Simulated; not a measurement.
# CaCu4P2: energies, forces and stress near the listed structure

A set of self-consistent runs on CaCu4P2 under moves of single atoms, further strains and shifts, to map its energy surface near the listed cell.

Computed with an electronic-structure code (DFT PBEsol, scalar-relativistic, plane waves, PAW, unless a step's input says otherwise).

### Step 1. The starting structure

The structure is tetragonal, space group P4_2/mnm (No. 136). The conventional cell has a = 7.249 Å, b = 7.249 Å, c = 3.777 Å, α = 90.00°, β = 90.00°, γ = 90.00°. Ca (site symmetry mmm) has 6 P at 2.88 to 2.94 Å and 12 Cu at 3.14 to 3.24 Å as nearest neighbours. Around Cu (site symmetry m) lie 3 P at 2.35 to 2.40 Å and 6 Cu at 2.59 to 2.67 Å. P (site symmetry m2m) is surrounded by 6 Cu at 2.35 to 2.40 Å and 3 Ca at 2.88 to 2.94 Å.

As a file:

```
CELL_PARAMETERS angstrom
7.24900 0.00000 0.00000
0.00000 7.24900 0.00000
0.00000 0.00000 3.77685
ATOMIC_POSITIONS crystal
Ca 0.50000 0.50000 0.50000
Ca 0.00000 0.00000 0.00000
Cu 0.41639 0.83578 0.00000
Cu 0.08361 0.33578 0.50000
Cu 0.16422 0.58361 0.00000
Cu 0.83578 0.41639 0.00000
Cu 0.66422 0.91639 0.50000
Cu 0.33578 0.08361 0.50000
Cu 0.58361 0.16422 0.00000
Cu 0.91639 0.66422 0.50000
P 0.71927 0.71927 0.00000
P 0.28073 0.28073 0.00000
P 0.21927 0.78073 0.50000
P 0.78073 0.21927 0.50000
```

The structure comes from the Materials Project (structure only).

### Step 2. Reference: the cell as listed

Input file input.yaml:

```yaml
crystal:
  lattice:
    - [7.2490005, 0.0, 0.0]
    - [0.0, 7.2490005, 0.0]
    - [0.0, 0.0, 3.7768494]
  atoms:
    - { symbol: Ca, position: [0.5, 0.5, 0.5] }
    - { symbol: Ca, position: [0.0, 0.0, 0.0] }
    - { symbol: Cu, position: [0.41638563, 0.8357804, 0.0] }
    - { symbol: Cu, position: [0.08361437, 0.3357804, 0.5] }
    - { symbol: Cu, position: [0.1642196, 0.58361437, 0.0] }
    - { symbol: Cu, position: [0.8357804, 0.41638563, 0.0] }
    - { symbol: Cu, position: [0.6642196, 0.91638563, 0.5] }
    - { symbol: Cu, position: [0.3357804, 0.08361437, 0.5] }
    - { symbol: Cu, position: [0.58361437, 0.1642196, 0.0] }
    - { symbol: Cu, position: [0.91638563, 0.6642196, 0.5] }
    - { symbol: P, position: [0.71927011, 0.71927011, 0.0] }
    - { symbol: P, position: [0.28072989, 0.28072989, 0.0] }
    - { symbol: P, position: [0.21927011, 0.78072989, 0.5] }
    - { symbol: P, position: [0.78072989, 0.21927011, 0.5] }
basis:
  ecutwfc: 420
kpoints:
  mp_grid: { grid: [6, 6, 10] }
hamiltonian:
  xc: pbesol
scf:
  occupations: { method: gaussian, width: 0.1 }
output:
  forces: true
  stress: true
  eigenvalues: true
  populations: true
```

Command:

```sh
dft run input.yaml --threads 2 --pin off --max-ram 2662MiB --backend cpu --events-out ev --progress --plain --runs-dir out
```

Output, shortened:

```text
Warning: RAYON_NUM_THREADS=2 ignored (pool sized by the plan → 2); use --threads N
[...]
Pseudopotentials: kind: paw
Pseudopotential: Ca, paw, valence charge 10, recommended cutoff 420 eV (normal), Ca.paw
Pseudopotential: Cu, paw, valence charge 19, recommended cutoff 420 eV (normal), Cu.paw
Pseudopotential: P, paw, valence charge 5, recommended cutoff 420 eV (normal), P.paw
Functional definition: PBEsol
[...]
Crystal: 14 atoms, lattice volume = 198.466 Å³
Basis set: ecut = 420 eV, 3893 PW (Γ), exchange–correlation on 100×100×54 points (8 copies of the dense FFT grid, shifted against one another)
Bands: 116, of which v1, the nominal top of the filled ones, is band 96 counted from 1 (95 counted from 0)
Symmetry: 16 space group operations
Space group: P42/mnm (ITA 136), of the structure as read, at distance tolerance 5.8e-5 Å
k-points: 60 of 360
[...]
SCF iter   1: F=—  HF=-59264.778745 eV  |F-HF|=—  |Δ(HF+E_count)|=         —  Δρ=1.31e-2  dr2=1.99e-1  ethr=1.77e-3  ⟨swp⟩=7.4  Hψ=29102  notcnv=0  defer=203
[...]
SCF iter   8: F=-59264.726448 eV  HF=-59264.726448 eV  |F-HF|=4.65e-8  |Δ(HF+E_count)|=   9.44e-7  Δρ=4.83e-6  dr2=7.39e-8  ethr=5.21e-11  ⟨swp⟩=9.5  Hψ=38744  notcnv=0
[...]
SCF converged after 8 iterations
Free energy (F): -59264.726448 eV
[...]
E sigma→0 (E₀):  -59264.720746 eV
Entropy (-TS):   -0.011404 eV (-0.815 meV/atom)
Fermi energy:    13.504887 eV
[...]
--- Forces (eV/Å), atoms counted from 1 ---
  atom   1  Ca    -0.00000000     0.00000000     0.00000000
  atom   2  Ca    -0.00000000    -0.00000000     0.00000000
  atom   3  Cu    -0.00408088     0.01812095     0.00000000
  atom   4  Cu     0.00408088     0.01812095     0.00000000
  atom   5  Cu    -0.01812095     0.00408088     0.00000000
  atom   6  Cu     0.01812095    -0.00408088     0.00000000
  atom   7  Cu    -0.01812095    -0.00408088     0.00000000
  atom   8  Cu     0.01812095     0.00408088     0.00000000
[...]
--- Stress (GPa, compression-positive) ---
       -2.768022       0.000000       0.000000
        0.000000      -2.768022       0.000000
        0.000000       0.000000      -3.350124
  P = ⅓ Tr σ = -2.9621 GPa (-29.621 kbar)
--- Band table (eV; the first three rows and the last of 60) ---
[...]
--- Löwdin populations: 14 sites ---
  site symbol       q [e]
     0     Ca      8.4509
     1     Ca      8.4509
     2     Cu     18.5372
     3     Cu     18.5372
     4     Cu     18.5372
     5     Cu     18.5372
     6     Cu     18.5372
     7     Cu     18.5372
     8     Cu     18.5372
     9     Cu     18.5372
    10      P      6.0857
    11      P      6.0857
    12      P      6.0857
    13      P      6.0857
  spilling = 0.012802 (of n_electrons = 192.000000)
```

Run time: 2.5 min. Hardware: 2 threads of an Arm CPU, shared host; peak memory 1.2 GiB.

Per atom:

```csv
atom,Löwdin electrons
Ca1,8.45
Ca2,8.45
Cu3,18.54
Cu4,18.54
Cu5,18.54
Cu6,18.54
Cu7,18.54
Cu8,18.54
Cu9,18.54
Cu10,18.54
P11,6.09
P12,6.09
P13,6.09
P14,6.09
```

The Löwdin counts miss 2.46 of the 192 electrons, which the atomic orbitals do not span, so they are no charges.

### Step 3. One atom moved

What differs from the listed cell: atom 11 (P) moved by 0.09 Å.

Edit input.yaml of step 2 so:

```diff
@@ -16,3 +16,3 @@
     - { symbol: Cu, position: [0.91638563, 0.6642196, 0.5] }
-    - { symbol: P, position: [0.71927011, 0.71927011, 0.0] }
+    - { symbol: P, position: [0.7266545763, 0.7184755177, 0.0190952808] }
     - { symbol: P, position: [0.28072989, 0.28072989, 0.0] }
@@ -23,3 +23,3 @@
 kpoints:
-  mp_grid: { grid: [6, 6, 10] }
+  mp_grid: { grid: [4, 4, 8] }
 hamiltonian:
```

Command:

```sh
dft run input.yaml --threads 2 --pin off --max-ram 2662MiB --backend cpu --events-out ev --progress --plain --runs-dir out
```

Output, shortened:

```text
Warning: RAYON_NUM_THREADS=2 ignored (pool sized by the plan → 2); use --threads N
[...]
[... 5 set-up lines as earlier in the session ...]
[...]
Crystal: 14 atoms, lattice volume = 198.466 Å³
Basis set: ecut = 420 eV, 3893 PW (Γ), exchange–correlation on 100×100×54 points (8 copies of the dense FFT grid, shifted against one another)
Bands: 116, of which v1, the nominal top of the filled ones, is band 96 counted from 1 (95 counted from 0)
Symmetry: 1 space group operations
Space group: P1 (ITA 1), of the structure as read, at distance tolerance 5.8e-5 Å
k-points: 68 of 128 (time reversal used)
[...]
  atom   3  Cu     0.13188729    -0.01554249     0.00925162
  atom   4  Cu     0.00443491    -0.00180185     0.00683920
  atom   5  Cu    -0.00126126    -0.00034760    -0.00777323
  atom   6  Cu     0.02573909    -0.06727096     0.00369409
  atom   7  Cu    -0.02091448     0.01099645     0.17732160
  atom   8  Cu     0.01776679    -0.01083292     0.00648475
[...]
--- Stress (GPa, compression-positive) ---
       -2.859445       0.049573       0.060280
        0.049573      -2.563030      -0.021494
        0.060280      -0.021494      -3.121661
  P = ⅓ Tr σ = -2.8480 GPa (-28.480 kbar)
--- Band table (eV; the first three rows and the last of 68) ---
[...]
--- Löwdin populations: 14 sites ---
  site symbol       q [e]
     0     Ca      8.4523
     1     Ca      8.4488
     2     Cu     18.5448
     3     Cu     18.5382
     4     Cu     18.5353
     5     Cu     18.5336
     6     Cu     18.5400
     7     Cu     18.5360
     8     Cu     18.5378
     9     Cu     18.5290
    10      P      6.0844
    11      P      6.0861
    12      P      6.0863
    13      P      6.0865
  spilling = 0.012817 (of n_electrons = 192.000000)
```

It took 4.5 min on 2 threads of an Arm CPU, shared host; peak memory 1.3 GiB.

Site by site:

```csv
atom,Löwdin electrons
Ca1,8.45
Ca2,8.45
Cu3,18.54
Cu4,18.54
Cu5,18.54
Cu6,18.53
Cu7,18.54
Cu8,18.54
Cu9,18.54
Cu10,18.53
P11,6.08
P12,6.09
P13,6.09
P14,6.09
```

The Löwdin counts miss 2.46 of the 192 electrons, which the atomic orbitals do not span, so they are no charges.

Sizes of the forces (eV/Å): Ca1 0.09, Ca2 0.07, Cu3 0.13, Cu4 0.01, Cu5 0.01, Cu6 0.07, Cu7 0.18, Cu8 0.02, Cu9 0.01, Cu10 0.29, P11 0.75, P12 0.02, P13 0.09, P14 0.04.

### Step 4. A distortion of lower symmetry

Against the listed cell: strain xx, yy, zz, yz, xz, xy = -5.6, -5.6, +0.4, +0.0, +0.0, +0.0 %; atoms moved by 0.03 Å root mean square, at most 0.04 Å.

Input file input.yaml:

```yaml
crystal:
  lattice:
    - [6.8403018518, 0.0, 0.0]
    - [0.0, 6.8403018518, 0.0]
    - [0.0, 0.0, 3.7905215948]
  atoms:
    - { symbol: Ca, position: [0.5, 0.5, 0.5019016765] }
    - { symbol: Ca, position: [0.0, 0.0, 0.0019016765] }
    - { symbol: Cu, position: [0.4182803593, 0.8376972853, 0.0035166079] }
    - { symbol: Cu, position: [0.0878840325, 0.3391223961, 0.4982767524] }
    - { symbol: Cu, position: [0.1608776039, 0.5878840325, -0.0017232476] }
    - { symbol: Cu, position: [0.8391223961, 0.4121159675, -0.0017232476] }
    - { symbol: Cu, position: [0.6623027147, 0.9182803593, 0.5035166079] }
    - { symbol: Cu, position: [0.3376972853, 0.0817196407, 0.5035166079] }
    - { symbol: Cu, position: [0.5817196407, 0.1623027147, 0.0035166079] }
    - { symbol: Cu, position: [0.9121159675, 0.6608776039, 0.4982767524] }
    - { symbol: P, position: [0.7207838358, 0.7230506128, -0.0027441986] }
    - { symbol: P, position: [0.2792161642, 0.2769493872, -0.0027441986] }
    - { symbol: P, position: [0.2230506128, 0.7792161642, 0.4972558014] }
    - { symbol: P, position: [0.7769493872, 0.2207838358, 0.4972558014] }
basis:
  ecutwfc: 420
kpoints:
  mp_grid: { grid: [6, 6, 8] }
hamiltonian:
  xc: pbesol
scf:
  occupations: { method: gaussian, width: 0.1 }
output:
  forces: true
  stress: true
  eigenvalues: true
  write_density: true
  write_potential: true
  elf: true
  volumetric_format: npy
```

Command:

```sh
dft run input.yaml --threads 2 --pin off --max-ram 2662MiB --backend cpu --events-out ev --progress --plain --runs-dir out
```

Output, shortened:

```text
Warning: RAYON_NUM_THREADS=2 ignored (pool sized by the plan → 2); use --threads N
[...]
[... 5 set-up lines as earlier in the session ...]
[...]
Crystal: 14 atoms, lattice volume = 177.357 Å³
Basis set: ecut = 420 eV, 3489 PW (Γ), exchange–correlation on 96×96×54 points (8 copies of the dense FFT grid, shifted against one another)
Bands: 116, of which v1, the nominal top of the filled ones, is band 96 counted from 1 (95 counted from 0)
Symmetry: 4 space group operations
Space group: P42 (ITA 77), of the structure as read, at distance tolerance 5.6e-5 Å
k-points: 55 of 288 (time reversal used)
[...]
SCF converged after 9 iterations
Free energy (F): -59263.905980 eV
[...]
E sigma→0 (E₀):  -59263.898730 eV
Entropy (-TS):   -0.014500 eV (-1.036 meV/atom)
Fermi energy:    15.613777 eV
[...]
--- Forces (eV/Å), atoms counted from 1 ---
  atom   1  Ca     0.00000000    -0.00000000    -0.06373520
  atom   2  Ca     0.00000000     0.00000000    -0.06373520
  atom   3  Cu    -0.39172676     0.01094570    -0.07480585
  atom   4  Cu    -0.01390248    -0.02426934    -0.02071616
  atom   5  Cu     0.02426934    -0.01390248    -0.02071616
  atom   6  Cu    -0.02426934     0.01390248    -0.02071616
  atom   7  Cu    -0.01094570    -0.39172676    -0.07480585
  atom   8  Cu     0.01094570     0.39172676    -0.07480585
[...]
--- Stress (GPa, compression-positive) ---
       16.651106      -0.000000      -0.000000
        0.000000      16.651106       0.000000
       -0.000000       0.000000       6.413117
  P = ⅓ Tr σ = 13.2384 GPa (132.384 kbar)
--- Band table (eV; the first three rows and the last of 55) ---
[...]
```

It took 3.6 min on 2 threads of an Arm CPU, shared host; peak memory 1.1 GiB.

Density in a lattice plane of the grid's cell (edges 6.84 and 6.84 Å, at 0.002 of the third edge), which holds Ca and Cu and P.

Ten even steps from '0' (0.07 e/Å³) to '9' (60.30 e/Å³):
```
000000000000000000000000
000000000121000000000000
000000000494000000000000
000000000253000000000000
000000000000000000000000
000000000000000000000000
000121000000000000000000
001694000000000000000000
000352000000000000000000
000000000000000000000000
000000000000000000025300
000000000000000000049610
000000000000000000012100
000000000000000000000000
000000000000000000000000
000000000000035200000000
000000000000049400000000
000000000000012100000000
000000000000000000000000
100000000000000000000000
```
Columns run along the first of these edges and rows up along the second, over one cell in 24 and 20 even steps from the bottom left corner. Atoms in the plane (fractional): Ca at (0.00, 0.00), Cu at (0.42, 0.84), Cu at (0.16, 0.59), Cu at (0.84, 0.41), Cu at (0.58, 0.16), P at (0.72, 0.72), P at (0.28, 0.28).

ELF in the same plane.

Ten even steps from ' ' (0.01) to '@' (0.90):
```
@@@@@@++    ........::....::::::::::::..  ++@@@@
%%%%**..  ......::--++--::..::--==++**++::::++%%
::::    ..::::..--##@@##--..--**####%%%%##--..::
      ..::::::..::++%%**::::++%%**--++%%@@##--  
......::::::::....::::::::--##%%::    ==%%##==::
......::::....::::..::::::++%%%%::    --##**==::
....::==++--::..::::::::--**%%@@##====**##++--::
....--%%@@##::::::::::::--++%%@@@@@@%%##++--::::
....::**%%++::..::::......--++####**==::::....::
::....::::::..::----::..  ..::----::..::::::....
..::....::::==**####++--......::::..::++%%**::..
..::::--++##%%@@@@@@%%++--::::::::::::##@@%%--..
..::--++##**====##@@%%**--::::::::..::--++==::..
..::==**##--    ::%%%%++::::::..::::....::::....
..::==##%%==    ::%%##--::::::::....::::::::....
    --##@@%%++--**%%++::::**%%++::..::::::..    
::::..--##%%%%####**--..--##@@##--..::::..    ::
%%%%++::::++**++==--::..::--++--::......  ..**%%
@@@@@@++  ..::::::::::::....::........    ++@@@@
%%%%@@**..  ..........::::::..........  ..**@@%%
```
Columns run along the first of these edges and rows up along the second, over one cell in 24 and 20 even steps from the bottom left corner. Atoms in the plane (fractional): Ca at (0.00, 0.00), Cu at (0.42, 0.84), Cu at (0.16, 0.59), Cu at (0.84, 0.41), Cu at (0.58, 0.16), P at (0.72, 0.72), P at (0.28, 0.28).

Both are smooth fields of the valence electrons: close to the nuclei they are not physical.

The highest ELF values outside the cores: 0.85 beside P, off the lines to its neighbours, 0.9 Å from P; 0.84 on the P–Ca line, 0.9 Å from P.

### Step 5. A change within a subgroup

Against the listed cell: strain xx, yy, zz, yz, xz, xy = +1.3, +1.3, -1.7, +0.0, +0.0, +0.0 %; atoms moved by 0.25 Å root mean square, at most 0.31 Å.

Input file input.yaml:

```yaml
crystal:
  lattice:
    - [7.3452672266, 0.0, 0.0]
    - [0.0, 7.3452672266, 0.0]
    - [0.0, 0.0, 3.713700478]
  atoms:
    - { symbol: Ca, position: [0.5, 0.5, 0.5] }
    - { symbol: Ca, position: [0.0, 0.0, 0.0] }
    - { symbol: Cu, position: [0.4460346025, 0.8601378228, 0.0380244535] }
    - { symbol: Cu, position: [0.0539653975, 0.3601378228, 0.5380244535] }
    - { symbol: Cu, position: [0.1398621772, 0.5539653975, -0.0380244535] }
    - { symbol: Cu, position: [0.8601378228, 0.4460346025, -0.0380244535] }
    - { symbol: Cu, position: [0.6398621772, 0.9460346025, 0.4619755465] }
    - { symbol: Cu, position: [0.3601378228, 0.0539653975, 0.4619755465] }
    - { symbol: Cu, position: [0.5539653975, 0.1398621772, 0.0380244535] }
    - { symbol: Cu, position: [0.9460346025, 0.6398621772, 0.5380244535] }
    - { symbol: P, position: [0.7339872418, 0.7339872418, 0.0] }
    - { symbol: P, position: [0.2660127582, 0.2660127582, 0.0] }
    - { symbol: P, position: [0.2339872418, 0.7660127582, 0.5] }
    - { symbol: P, position: [0.7660127582, 0.2339872418, 0.5] }
basis:
  ecutwfc: 420
kpoints:
  mp_grid: { grid: [6, 6, 10] }
hamiltonian:
  xc: pbesol
scf:
  occupations: { method: gaussian, width: 0.1 }
output:
  forces: true
  stress: true
  eigenvalues: true
  populations: true
```

Command:

```sh
dft run input.yaml --threads 2 --pin off --max-ram 2662MiB --backend cpu --events-out ev --progress --plain --runs-dir out
```

Output, shortened:

```text
Warning: RAYON_NUM_THREADS=2 ignored (pool sized by the plan → 2); use --threads N
[...]
[... 5 set-up lines as earlier in the session ...]
[...]
Crystal: 14 atoms, lattice volume = 200.365 Å³
Basis set: ecut = 420 eV, 3917 PW (Γ), exchange–correlation on 100×100×50 points (8 copies of the dense FFT grid, shifted against one another)
Bands: 116, of which v1, the nominal top of the filled ones, is band 96 counted from 1 (95 counted from 0)
Symmetry: 8 space group operations
Space group: P-4n2 (ITA 118), of the structure as read, at distance tolerance 5.9e-5 Å
k-points: 60 of 360 (time reversal used)
[...]
  atom   3  Cu    -1.71189193    -3.51983984    -2.53389931
  atom   4  Cu     1.71189193    -3.51983984    -2.53389931
  atom   5  Cu     3.51983984     1.71189193     2.53389931
  atom   6  Cu    -3.51983984    -1.71189193     2.53389931
  atom   7  Cu     3.51983984    -1.71189193     2.53389931
  atom   8  Cu    -3.51983984     1.71189193     2.53389931
[...]
--- Stress (GPa, compression-positive) ---
        9.417491       0.000000       0.000000
        0.000000       9.417491       0.000000
        0.000000       0.000000       8.605890
  P = ⅓ Tr σ = 9.1470 GPa (91.470 kbar)
--- Band table (eV; the first three rows and the last of 60) ---
[...]
--- Löwdin populations: 14 sites ---
  site symbol       q [e]
     0     Ca      8.4603
     1     Ca      8.4603
     2     Cu     18.5514
     3     Cu     18.5514
     4     Cu     18.5514
     5     Cu     18.5514
     6     Cu     18.5514
     7     Cu     18.5514
     8     Cu     18.5514
     9     Cu     18.5514
    10      P      6.0807
    11      P      6.0807
    12      P      6.0807
    13      P      6.0807
  spilling = 0.012216 (of n_electrons = 192.000000)
```

Run time: 4.1 min. Hardware: 2 threads of an Arm CPU, shared host; peak memory 1.2 GiB.

Per atom:

```csv
atom,Löwdin electrons
Ca1,8.46
Ca2,8.46
Cu3,18.55
Cu4,18.55
Cu5,18.55
Cu6,18.55
Cu7,18.55
Cu8,18.55
Cu9,18.55
Cu10,18.55
P11,6.08
P12,6.08
P13,6.08
P14,6.08
```

The Löwdin counts miss 2.35 of the 192 electrons, which the atomic orbitals do not span, so they are no charges.

### Step 6. Results

| step | case | energy (meV/atom) | pressure (GPa) | largest force (eV/Å) | gap on the mesh (eV) |
| --- | --- | --- | --- | --- | --- |
|  | listed cell | 0 | -3.0 | 0.05 | 0.00 |
| 3 | one atom moved | +1.6* | -2.8 | 0.75 | 0.00 |
| 4 | a distortion of lower symmetry | +58.7* | 13.2 | 0.42 | 0.00 |
| 5 | a change within a subgroup | +300.5 | 9.1 | 4.66 | 0.00 |

Energies are counted from the listed cell, with the smearing taken to zero; a star marks another k mesh, which can shift energies by itself, so starred rows don't rank against the others. A gap of 0.00 means none on the mesh at this level.

The listed cell carries -3.0 GPa and forces up to 0.05 eV/Å at this level, so it is not this functional's equilibrium. The costliest is step 5, at 301 meV/atom. Among the distorted cells of the listed formula and level the largest force, 4.66 eV/Å, comes in step 5, shared by 8 atoms. The distorted cells of the listed formula and level show no gap on the mesh.
